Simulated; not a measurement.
# C: what a guessed cell relaxes into, part 3 of 3

The task: take a trial cell of C to zero force and stress.

DFT PBE, scalar-relativistic, plane waves, PAW. Earlier steps stand in the parts before.

## (4) Final relaxation

The end of the coarse run is made exact in the group found at a tolerance of 0.06 Å and reduced to its primitive cell.

The input, input.yaml:

```yaml
crystal:
  lattice:
    - [3.1777059554, 1.8346493887, 1.2906020772]
    - [-3.1777059554, 1.8346493887, 1.2906020772]
    - [0.0, -3.6692987775, 1.2906020772]
  atoms:
    - { symbol: C, position: [0.698798307, 0.698798307, 0.698798307] }
    - { symbol: C, position: [0.301201693, 0.301201693, 0.301201693] }
    - { symbol: C, position: [0.9993877864, 0.6897695733, 0.4994528364] }
    - { symbol: C, position: [0.4994528364, 0.9993877864, 0.6897695733] }
    - { symbol: C, position: [0.6897695733, 0.4994528364, 0.9993877864] }
    - { symbol: C, position: [0.0006122136, 0.3102304267, 0.5005471636] }
    - { symbol: C, position: [0.5005471636, 0.0006122136, 0.3102304267] }
    - { symbol: C, position: [0.3102304267, 0.5005471636, 0.0006122136] }
basis:
  ecutwfc: 420
kpoints:
  mp_grid: { grid: [6, 6, 6] }
hamiltonian:
  xc: pbe
scf:
  occupations: { method: gaussian, width: 0.02 }
output:
  forces: true
  stress: true
  eigenvalues: true
  write_density: true
  write_potential: true
  elf: true
  volumetric_format: npy
relax:
  adjacent_minimum: "off"
  f_tol: 0.01
  max_steps: 80
  cell: { stress_tol: 0.05 }
```

Started as:

```
$ dft run input.yaml --threads 1 --pin off --max-ram 2560MiB --backend cpu --events-out ev --progress --plain --runs-dir out
```

What it wrote:

```text
Warning: RAYON_NUM_THREADS=1 ignored (pool sized by the plan → 1); use --threads N
[... 8 set-up lines as earlier in the session ...]
Crystal: 8 atoms, lattice volume = 45.145 Å³
Basis set: ecut = 420 eV, 923 PW (Γ), exchange–correlation on 54×54×54 points (8 copies of the dense FFT grid, shifted against one another)
Bands: 24, of which v1, the nominal top of the filled ones, is band 16 counted from 1 (15 counted from 0)
[... 1 set-up line as earlier in the session ...]
Space group: R-3 (ITA 148), of the structure as read, at distance tolerance 3.6e-5 Å
k-points: 40 of 216
[... 6 set-up lines as earlier in the session ...]
SCF iter   1: F=—  HF=-1999.912886 eV  |F-HF|=—  |Δ(HF+E_count)|=         —  Δρ=6.23e-3  dr2=7.14e-3  ethr=1.77e-3  ⟨swp⟩=5.9  Hψ=4600  notcnv=0  defer=5
preconditioner: auto → none  [insulator: Δε(μ)=3.438 eV  Ē_g=15.659 eV  σ=0.020 eV  W_gap=1.00  n_scr=12 (ndim 8)  ℏωp=31.3 eV  f_vac=0.000  D(μ)=0.00/eV (n_scr^D=0)  ε∞_Penn≈5.0]
SCF iter   2: F=—  HF=-1999.913340 eV  |F-HF|=—  |Δ(HF+E_count)|=   4.54e-4  Δρ=3.00e-3  dr2=1.32e-3  ethr=2.23e-5  ⟨swp⟩=2.3  Hψ=1723  notcnv=0  defer=104
SCF iter   3: F=—  HF=-1999.914068 eV  |F-HF|=—  |Δ(HF+E_count)|=   7.27e-4  Δρ=4.06e-4  dr2=4.36e-5  ethr=4.11e-6  ⟨swp⟩=2.5  Hψ=1499  notcnv=0  defer=104
SCF iter   4: F=—  HF=-1999.914076 eV  |F-HF|=—  |Δ(HF+E_count)|=   8.09e-6  Δρ=2.08e-4  dr2=2.58e-5  ethr=1.36e-7  ⟨swp⟩=2.0  Hψ=1412  notcnv=0  defer=104
SCF iter   5: F=—  HF=-1999.914069 eV  |F-HF|=—  |Δ(HF+E_count)|=   7.07e-6  Δρ=2.99e-5  dr2=2.07e-7  ethr=8.06e-8  ⟨swp⟩=2.0  Hψ=1338  notcnv=0  defer=104
SCF iter   6: F=-1999.914069 eV  HF=-1999.914069 eV  |F-HF|=1.44e-8  |Δ(HF+E_count)|=   8.41e-8  Δρ=9.73e-6  dr2=3.12e-8  ethr=3.13e-10  ⟨swp⟩=13.3  Hψ=6287  notcnv=0
SCF 1 converged in 6 iterations: F = -1999.914069 eV  dr2 = 3.12e-8
relax step   1: F+E_penalty+E_count = -1999.91406877 eV  Δ(F+E_penalty+E_count) = +0.000e0 eV  max|allowed force component| = 1.412e-2 eV/Å  Δτ_max = 0.0000 Å  P = +0.307 GPa  Ω = 45.145 Å³  (6 SCF iters, dr2 threshold 1.00e-7 eV, accepted)
Crystal: 8 atoms, lattice volume = 45.164 Å³
[... 2 set-up lines as earlier in the session ...]
iter 1 solved again at ethr=1.89e-8 eV; its pass at ethr=3.10e-3 eV (dr2=6.06e-6 eV) is discarded
SCF iter   1: F=—  HF=-1999.913992 eV  |F-HF|=—  |Δ(HF+E_count)|=         —  Δρ=1.21e-4  dr2=5.65e-6  ethr=1.89e-8  ⟨swp⟩=2.0  Hψ=4726  notcnv=0
preconditioner: auto → none  [insulator: Δε(μ)=3.434 eV  Ē_g=15.652 eV  σ=0.020 eV  W_gap=1.00  n_scr=12 (ndim 8)  ℏωp=31.3 eV  f_vac=0.000  D(μ)=0.00/eV (n_scr^D=0)  ε∞_Penn≈5.0]
SCF iter   2: F=—  HF=-1999.913985 eV  |F-HF|=—  |Δ(HF+E_count)|=   7.11e-6  Δρ=4.38e-5  dr2=6.13e-7  ethr=1.76e-8  ⟨swp⟩=2.6  Hψ=1542  notcnv=0
SCF iter   3: F=-1999.913985 eV  HF=-1999.913985 eV  |F-HF|=9.34e-8  |Δ(HF+E_count)|=   9.59e-8  Δρ=1.64e-5  dr2=1.33e-7  ethr=7.57e-10  ⟨swp⟩=9.9  Hψ=6245  notcnv=0
SCF 2 converged in 3 iterations: F = -1999.913985 eV  dr2 = 1.33e-7
relax step   2: F+E_penalty+E_count = -1999.91398462 eV  Δ(F+E_penalty+E_count) = +8.415e-5 eV  max|allowed force component| = 6.977e-3 eV/Å  Δτ_max = 0.0002 Å  P = +0.121 GPa  Ω = 45.164 Å³  energy of the carried Pulay correction = -1.179e-4 eV  (3 SCF iters, dr2 threshold 2.42e-7 eV, accepted)
Crystal: 8 atoms, lattice volume = 45.177 Å³
iter 1 solved again at ethr=1.30e-8 eV; its pass at ethr=3.10e-3 eV (dr2=4.16e-6 eV) is discarded
SCF iter   1: F=—  HF=-1999.913919 eV  |F-HF|=—  |Δ(HF+E_count)|=         —  Δρ=1.02e-4  dr2=3.91e-6  ethr=1.30e-8  ⟨swp⟩=1.8  Hψ=4654  notcnv=0
preconditioner: auto → none  [insulator: Δε(μ)=3.432 eV  Ē_g=15.649 eV  σ=0.020 eV  W_gap=1.00  n_scr=12 (ndim 8)  ℏωp=31.3 eV  f_vac=0.000  D(μ)=0.00/eV (n_scr^D=0)  ε∞_Penn≈5.0]
SCF iter   2: F=—  HF=-1999.913913 eV  |F-HF|=—  |Δ(HF+E_count)|=   6.41e-6  Δρ=3.91e-5  dr2=4.77e-7  ethr=1.22e-8  ⟨swp⟩=2.3  Hψ=1422  notcnv=0
SCF iter   3: F=—  HF=-1999.913913 eV  |F-HF|=—  |Δ(HF+E_count)|=   5.85e-8  Δρ=1.60e-5  dr2=9.57e-8  ethr=1.49e-9  ⟨swp⟩=2.2  Hψ=1441  notcnv=0
SCF iter   4: F=-1999.913913 eV  HF=-1999.913913 eV  |F-HF|=9.87e-10  |Δ(HF+E_count)|=   1.33e-8  Δρ=3.85e-6  dr2=2.66e-9  ethr=1.46e-10  ⟨swp⟩=8.2  Hψ=4805  notcnv=0
SCF 3 converged in 4 iterations: F = -1999.913913 eV  dr2 = 2.66e-9
relax step   3: F+E_penalty+E_count = -1999.91391298 eV  Δ(F+E_penalty+E_count) = +7.163e-5 eV  max|allowed force component| = 1.165e-3 eV/Å  Δτ_max = 0.0002 Å  P = -0.013 GPa  Ω = 45.177 Å³  energy of the carried Pulay correction = -1.966e-4 eV  (4 SCF iters, dr2 threshold 4.68e-8 eV, accepted)
[... 1 set-up line as earlier in the session ...]
iter 1 solved again at ethr=6.69e-8 eV; its pass at ethr=3.10e-3 eV (dr2=2.14e-5 eV) is discarded
SCF iter   1: F=—  HF=-1999.914161 eV  |F-HF|=—  |Δ(HF+E_count)|=         —  Δρ=9.07e-6  dr2=7.00e-9  ethr=6.69e-8  ⟨swp⟩=3.2  Hψ=7501  notcnv=0
preconditioner: auto → none  [insulator: Δε(μ)=3.433 eV  Ē_g=15.649 eV  σ=0.020 eV  W_gap=1.00  n_scr=12 (ndim 8)  ℏωp=31.3 eV  f_vac=0.000  D(μ)=0.00/eV (n_scr^D=0)  ε∞_Penn≈5.0]
SCF iter   2: F=—  HF=-1999.914154 eV  |F-HF|=—  |Δ(HF+E_count)|=   6.97e-6  Δρ=4.47e-6  dr2=1.59e-9  ethr=2.19e-11  ⟨swp⟩=3.2  Hψ=1776  notcnv=0
SCF iter   3: F=—  HF=-1999.914154 eV  |F-HF|=—  |Δ(HF+E_count)|=   2.19e-9  Δρ=1.17e-6  dr2=6.71e-10  ethr=4.97e-12  ⟨swp⟩=2.0  Hψ=1439  notcnv=0
SCF iter   4: F=-1999.914154 eV  HF=-1999.914154 eV  |F-HF|=2.27e-13  |Δ(HF+E_count)|=  1.50e-10  Δρ=1.82e-7  dr2=7.16e-12  ethr=1.00e-12  ⟨swp⟩=4.9  Hψ=4556  notcnv=0
SCF 4 converged in 4 iterations: F = -1999.914154 eV  dr2 = 7.16e-12
relax step   4: F+E_penalty+E_count = -1999.91415449 eV  Δ(F+E_penalty+E_count) = -2.415e-4 eV  max|allowed force component| = 1.134e-3 eV/Å  Δτ_max = 0.0000 Å  P = -0.005 GPa  Ω = 45.177 Å³  stress off target by 6.02e-2 GPa  SCF on the basis re-selected at this cell (its energy is not comparable with the rows above)  (4 SCF iters)
basis re-selected at this cell: Δ(F+E_penalty+E_count) = -2.415e-4 eV, ΔP = +0.008 GPa vs the last step (what re-selecting the basis moved, of the pressure what is left beyond the Pulay correction that the steps carried, after the strain that the cell walked since its last selection, with what the two solves' SCF thresholds leave and, on support functions, any second-order correction that the steps lacked; it is no measure of the basis error at this ecutwfc). This SCF's stress stands 6.02e-2 GPa from its target on what of the cell is left free (relax.cell.stress_tol is 5.00e-2 GPa) and its largest allowed force component is 1.13e-3 eV/Å (relax.f_tol is 1.00e-2 eV/Å): not within both, so this SCF does not close the relaxation
Crystal: 8 atoms, lattice volume = 45.178 Å³
iter 1 solved again at ethr=5.18e-10 eV; its pass at ethr=3.10e-3 eV (dr2=1.66e-7 eV) is discarded
SCF iter   1: F=—  HF=-1999.914152 eV  |F-HF|=—  |Δ(HF+E_count)|=         —  Δρ=2.61e-5  dr2=1.46e-7  ethr=5.18e-10  ⟨swp⟩=3.2  Hψ=5529  notcnv=0
SCF iter   2: F=—  HF=-1999.914147 eV  |F-HF|=—  |Δ(HF+E_count)|=   5.33e-6  Δρ=1.22e-5  dr2=2.52e-8  ethr=4.56e-10  ⟨swp⟩=2.1  Hψ=1397  notcnv=0
SCF iter   3: F=-1999.914147 eV  HF=-1999.914147 eV  |F-HF|=1.95e-9  |Δ(HF+E_count)|=  4.68e-10  Δρ=4.99e-6  dr2=5.52e-9  ethr=2.83e-11  ⟨swp⟩=7.8  Hψ=4533  notcnv=0
SCF 5 converged in 3 iterations: F = -1999.914147 eV  dr2 = 5.52e-9
relax step   5: F+E_penalty+E_count = -1999.91414714 eV  Δ(F+E_penalty+E_count) = +7.353e-6 eV  max|allowed force component| = 1.014e-3 eV/Å  Δτ_max = 0.0001 Å  P = -0.008 GPa  Ω = 45.178 Å³  energy of the carried Pulay correction = -8.129e-6 eV  (3 SCF iters, dr2 threshold 9.06e-9 eV, accepted)
iter 1 solved again at ethr=6.65e-8 eV; its pass at ethr=3.10e-3 eV (dr2=2.13e-5 eV) is discarded
SCF iter   1: F=—  HF=-1999.914150 eV  |F-HF|=—  |Δ(HF+E_count)|=         —  Δρ=4.99e-6  dr2=5.64e-9  ethr=6.65e-8  ⟨swp⟩=3.2  Hψ=7501  notcnv=0
SCF iter   2: F=—  HF=-1999.914147 eV  |F-HF|=—  |Δ(HF+E_count)|=   2.65e-6  Δρ=2.47e-6  dr2=1.19e-9  ethr=1.76e-11  ⟨swp⟩=2.9  Hψ=1683  notcnv=0
SCF iter   3: F=—  HF=-1999.914147 eV  |F-HF|=—  |Δ(HF+E_count)|=  1.64e-11  Δρ=1.28e-6  dr2=2.17e-10  ethr=3.72e-12  ⟨swp⟩=2.0  Hψ=1357  notcnv=0
SCF iter   4: F=-1999.914147 eV  HF=-1999.914147 eV  |F-HF|=6.59e-12  |Δ(HF+E_count)|=  6.53e-11  Δρ=5.47e-7  dr2=4.25e-11  ethr=1.00e-12  ⟨swp⟩=6.0  Hψ=3777  notcnv=0
SCF 6 converged in 4 iterations: F = -1999.914147 eV  dr2 = 4.25e-11
relax step   6: F+E_penalty+E_count = -1999.91414714 eV  Δ(F+E_penalty+E_count) = -1.786e-9 eV  max|allowed force component| = 9.960e-4 eV/Å  Δτ_max = 0.0000 Å  P = -0.008 GPa  Ω = 45.178 Å³  stress off target by 2.70e-2 GPa  SCF on the basis re-selected at this cell (its energy is not comparable with the rows above)  (4 SCF iters)
basis re-selected at this cell: Δ(F+E_penalty+E_count) = -1.786e-9 eV, ΔP = -0.000 GPa vs the last step (what re-selecting the basis moved, of the pressure what is left beyond the Pulay correction that the steps carried, after the strain that the cell walked since its last selection, with what the two solves' SCF thresholds leave and, on support functions, any second-order correction that the steps lacked; it is no measure of the basis error at this ecutwfc). This SCF's stress stands 2.70e-2 GPa from its target on what of the cell is left free (relax.cell.stress_tol is 5.00e-2 GPa) and its largest allowed force component is 9.96e-4 eV/Å (relax.f_tol is 1.00e-2 eV/Å): within both
SCF converged after 4 iterations
Free energy (F): -1999.914147 eV
Harris-Foulkes:  -1999.914147 eV  (|F-HF|=6.59e-12)
Internal energy: -1999.914147 eV  (E = F + TS)
E sigma→0 (E₀):  -1999.914147 eV
Fermi energy:    14.492515 eV
--- Per-component energies (eV) ---
  E_band       = 149.800159
  E_kinetic    = 726.930163
  E_local      = -462.750422  (includes V_loc(G=0)·N_el)
  E_nonlocal   = 213.215340
  E_hartree    = 102.081037
  E_xc         = -387.258506
  E_vxc        = -480.754328  (∫ρ·V_xc dr)
  E_paw        = -791.959167  (= ΣΔE_a)
  E_vpaw       = -51.002770  (= ΣTr[D̂ρ^β])
  E_aug_tail   = 0.000075  (compensation charges beyond the density's cutoff)
  E_ewald      = -1400.172667
  E_smearing   = -0.000000  (= −TS)
  E_closure    = 0.000000  (closes the sum)
  Σ components = -1999.914147   (vs F -1999.914147, Δ=0.00e0)
--- Forces (eV/Å), atoms counted from 1 ---
  atom   1  C      0.00000000    -0.00000000     0.00057941
  atom   2  C      0.00000000     0.00000000    -0.00057941
  atom   3  C     -0.00005795    -0.00099604    -0.00036961
  atom   4  C      0.00089157     0.00044783    -0.00036961
  atom   5  C     -0.00083362     0.00054821    -0.00036961
  atom   6  C      0.00005795     0.00099604     0.00036961
  atom   7  C     -0.00089157    -0.00044783     0.00036961
  atom   8  C      0.00083362    -0.00054821     0.00036961
  max |Σ_I F_I| component: 2.79e-17 eV/Å
--- Stress (GPa, compression-positive) ---
        0.001339      -0.000002      -0.000000
        0.000002       0.001339       0.000000
       -0.000000       0.000000      -0.027040
  P = ⅓ Tr σ = -0.0081 GPa (-0.081 kbar)
--- Band table (eV; the first three rows and the last of 40) ---
  k-point 0: bands = ["-8.4230", "0.8321", "0.8321", "1.9578", "2.2430", "2.2430", "2.3297", "3.5058", "5.2222", "5.2222", "6.0446", "6.7659", "6.7659", "10.9834", "11.0534", "11.0534", "19.1497", "20.4116", "20.4116", "22.1171", "22.1171", "22.7300", "23.0656", "23.2231"]
  k-point 1: bands = ["-8.1243", "-0.8972", "0.3111", "1.3652", "1.8706", "2.2113", "3.3955", "4.1528", "4.8124", "5.8173", "7.1860", "7.6331", "8.5268", "10.1477", "10.3056", "11.1498", "19.3410", "19.7539", "20.7374", "20.9999", "21.5119", "22.1821", "22.9662", "23.6523"]
  k-point 2: bands = ["-7.2799", "-3.1594", "-0.3296", "0.8716", "1.1700", "1.5430", "4.2143", "4.9392", "6.5687", "7.3685", "7.9011", "8.8027", "9.3476", "9.5860", "10.5954", "11.3893", "17.2185", "18.8562", "19.8814", "20.3040", "20.9761", "21.7812", "22.6013", "22.8997"]
  k-point 39: bands = ["-3.9468", "-3.8670", "-3.8670", "-0.9684", "-0.3129", "-0.3129", "6.6383", "7.4140", "7.7920", "7.7920", "8.4903", "8.4903", "10.3152", "10.5370", "12.7763", "12.7763", "17.8676", "19.7112", "20.2220", "20.2220", "20.9238", "20.9367", "20.9367", "21.3194"]
--- Relaxed structure (4 steps of the walk, 4 accepted, 2 SCFs on fresh bases) ---
  F+E_penalty+E_count = -1999.91414714 eV   max|allowed force component| = 9.960e-4 eV/Å   (the final SCF, on the basis selected at the relaxed cell)
  cell:  # Å, volume = 45.1784 Å³
    - [3.1783065991700568, 1.8349961705813236, 1.2910678978147214]
    - [-3.1783065991700568, 1.8349961705813236, 1.2910678978147214]
    - [8.911652336282671e-20, -3.669992341212665, 1.2910678977436307]
  atoms:
    - { symbol: C, position: [0.698708919640921, 0.698708919640921, 0.6987089196409211] }
    - { symbol: C, position: [0.30129108035907903, 0.30129108035907903, 0.3012910803590791] }
    - { symbol: C, position: [0.9993827404766022, 0.6898202110264358, 0.4994895134648217] }
    - { symbol: C, position: [0.49948951346482184, 0.9993827404766022, 0.6898202110264358] }
    - { symbol: C, position: [0.6898202110264354, 0.4994895134648214, 0.999382740476602] }
    - { symbol: C, position: [0.0006172595233977507, 0.3101797889735642, 0.5005104865351784] }
    - { symbol: C, position: [0.5005104865351782, 0.0006172595233978062, 0.3101797889735643] }
    - { symbol: C, position: [0.31017978897356413, 0.5005104865351782, 0.0006172595233976952] }
```

It took 26 s on 1 thread of Arm Neoverse N1, shared host; peak memory 0.32 GiB.

Relaxation path:

```
step  energy from step 1 (eV/cell)  largest force component (eV/Å)  pressure (GPa)  volume (Å³)
   1                        0.0000                          0.0141            0.31        45.15
   2                        0.0001                          0.0070            0.12        45.16
   3                        0.0002                          0.0012           -0.01        45.18
   4                       -0.0001                          0.0011            0.00        45.18
   5                       -0.0001                          0.0010           -0.01        45.18
   6                       -0.0001                          0.0010           -0.01        45.18
```

Step 1 is the start. Steps 4, 6 each repeat the geometry before them on a plane-wave basis chosen anew, so the energy can jump there without any move.

Lengths and angles in the start's conventional setting:

|  | before | after | change |
| --- | --- | --- | --- |
| a (Å) | 6.355 | 6.357 | 0.0 % |
| b (Å) | 6.355 | 6.357 | 0.0 % |
| c (Å) | 3.872 | 3.873 | 0.0 % |
| volume (Å³/atom) | 5.64 | 5.65 | +0.1 % |
| shortest distance (Å) | 1.479 | 1.480 | 0.0 % |
| space group (0.01 Å) | R-3 | R-3 | same |

Forces and stress were held to the start's 6 operations: a distortion of lower symmetry was not tested.

The maps below are laid out on this run's own conventional cell (a, b, c = 6.357, 6.357, 3.873 Å).

Density in a lattice plane of the grid's cell (edges 6.36 and 6.36 Å, at 0.032 of the third edge), which holds C.

Ten even steps from ' ' (0.15 e/Å³) to '@' (1.89 e/Å³):
```
          ::--**%%%%%%##**++==--::              
        ..::==**####**==::....                  
          ..--==++++--::                        
          ..::--====--::      ....::....        
....        ..==****++--....::--==--::..        
--::..    ..--**@@%%**==--==**##**--..      ..--
**==::....::++%%@@%%**++++##%%##==::      ::++**
%%++--::::==####**======**%%##++::      ::++%%%%
@@**++========--::::::++%%%%++::      ::++%%@@@@
@@%%##**++--....  ..--##@@##--..  ..::==##%%@@@@
%%%%##**--..    ..--**@@@@**--::--==******++++**
**%%##++::      ::++%%@@%%**++**##%%%%++--::--==
****++::..    ::==%%@@%%%%####@@@@%%**--..  ..--
====::..    ..::++####**++++##%%@@##==..    ..::
::....      ..::------::::--++%%%%++::        ..
..            ......    ..::==****==::..        
                        ..::++####**--..        
                      ..::++##%%%%##--..        
              ..::::--==**%%@@@@%%**::..        
          ..::--++**##%%@@@@%%##++--..          
```
Columns run along the first of these edges and rows up along the second, over one cell in 24 and 20 even steps from the bottom left corner. Atoms in the plane (fractional): C at (0.67, 0.33), C at (0.94, 0.56), C at (0.44, 0.37), C at (0.63, 0.06).

ELF in the same plane.

Ten even steps from ' ' (0.06) to '@' (0.92):
```
........--**@@@@##==++%%%%##++====::        ....
      ..--**%%%%++--++**==::::..          ....  
        ::==********++::          ..::::....    
          ::==**####++::..  ..--++**++--..      
==--..    ..==**##**++======++%%@@@@##--    ..--
##++::    ..==++----**##****##%%@@%%++..  ::++##
**++--....--++----++####**==++####++..  ::**####
--**++--==**##++++******++==++**==..  ..++**==..
##%%##++**####++----==**%%%%##==..  ..++##==  ::
@@@@++++##**==..  ..**@@@@@@**::..::**%%%%++==%%
%%++--++**--    ..==**######**====**%%@@%%**##@@
**++####++..  ..====::..==##%%##====%%%%**==++**
%%@@@@##::    ==**==..::%%@@%%==  ..++++::..--++
@@@@##--    ::**##**++##@@%%**....==**--    ::**
##**--    ..==######********++**%%%%**::    ::++
--::..    ..::====--::..::==##@@@@%%**--    ..--
....                    ..==##%%####**==..    ..
....            ......::==**++..::**##++..      
......    ..::==++++++##%%%%--  --####--      ..
........::==##%%%%****@@@@%%====****==..      ..
```
Columns run along the first of these edges and rows up along the second, over one cell in 24 and 20 even steps from the bottom left corner. Atoms in the plane (fractional): C at (0.67, 0.33), C at (0.94, 0.56), C at (0.44, 0.37), C at (0.63, 0.06).

Both are smooth fields of the valence electrons: close to the nuclei they are not physical.

Maxima of ELF outside the ion cores: 0.94 on the C–C line, 0.8 Å from C.

## (5) Variant: basis.precision f64, chi_scale 0.0, eigensolver.kind davidson

The input, input.yaml:

```yaml
crystal:
  lattice:
    - [3.1783065992, 1.8349961706, 1.2910678978]
    - [-3.1783065992, 1.8349961706, 1.2910678978]
    - [0.0, -3.6699923412, 1.2910678977]
  atoms:
    - { symbol: C, position: [0.6987089196, 0.6987089196, 0.6987089196] }
    - { symbol: C, position: [0.3012910804, 0.3012910804, 0.3012910804] }
    - { symbol: C, position: [0.9993827405, 0.689820211, 0.4994895135] }
    - { symbol: C, position: [0.4994895135, 0.9993827405, 0.689820211] }
    - { symbol: C, position: [0.689820211, 0.4994895135, 0.9993827405] }
    - { symbol: C, position: [0.0006172595, 0.310179789, 0.5005104865] }
    - { symbol: C, position: [0.5005104865, 0.0006172595, 0.310179789] }
    - { symbol: C, position: [0.310179789, 0.5005104865, 0.0006172595] }
basis:
  ecutwfc: 420
  precision: f64
kpoints:
  mp_grid: { grid: [6, 6, 6] }
hamiltonian:
  xc: pbe
scf:
  occupations: { method: gaussian, width: 0.02 }
  initial_density: { chi_scale: 0.0 }
  eigensolver: { kind: davidson }
output:
  forces: true
  eigenvalues: true
  stress: true
```

Started as:

```
$ dft run input.yaml --threads 1 --pin off --max-ram 2560MiB --backend cpu --events-out ev --progress --plain --runs-dir out
```

What it wrote, cut to the lines that bear on the results:

```text
Warning: RAYON_NUM_THREADS=1 ignored (pool sized by the plan → 1); use --threads N
[...]
[... 3 set-up lines as earlier in the session ...]
[...]
Crystal: 8 atoms, lattice volume = 45.178 Å³
Basis set: ecut = 420 eV, 923 PW (Γ), exchange–correlation on 54×54×54 points (8 copies of the dense FFT grid, shifted against one another)
[...]
  atom   8  C      0.00083575    -0.00058194     0.00036232
[...]
--- Stress (GPa, compression-positive) ---
        0.001623      -0.000002      -0.000000
        0.000002       0.001623       0.000000
       -0.000000       0.000000      -0.026486
  P = ⅓ Tr σ = -0.0077 GPa (-0.077 kbar)
--- Band table (eV; the first three rows and the last of 40) ---
  k-point 0: bands = ["-8.4230", "0.8321", "0.8321", "1.9578", "2.2430", "2.2430", "2.3297", "3.5058", "5.2222", "5.2222", "6.0446", "6.7659", "6.7659", "10.9834", "11.0534", "11.0534", "19.1497", "20.4116", "20.4116"]
[...]
```

Run time: 6.7 s. Hardware: 1 thread of Arm Neoverse N1, shared host; peak memory 0.27 GiB.

```csv
run,ending,energy change,pressure (GPa),gap (eV),force (eV/Å),cycles,time
step 4,converged,0,0.0,3.43,0.00,-,26 s
variant,converged,0.0 meV/atom,0.0,3.43,0.00,8,6.7 s
```

With the changed arithmetic precision, start and solver the energy agrees within 0.5 meV/atom.

## (6) What came out

This closing draws on all 3 parts. Changes of volume or cell count from the first structure of part 1.

| quantity | value |
| --- | --- |
| symmetry at the end (tolerance 0.02 Å) | space group R-3 (No. 148) |
| conventional cell | a = 6.357 Å, b = 6.357 Å, c = 3.873 Å, α = 90.00°, β = 90.00°, γ = 120.00° |
| volume | 5.65 Å³/atom |
| energy over the standard state | +0.96 eV/atom |
| gap on the mesh | 3.43 eV |

What this shows: The space group R-3 (No. 148) is kept, and the volume per atom grows by 20.1 % from the first guess. It lies above the element's standard state, so it is metastable at best. No finished test with a distortion of lower symmetry is shown, so the end may be a saddle point.
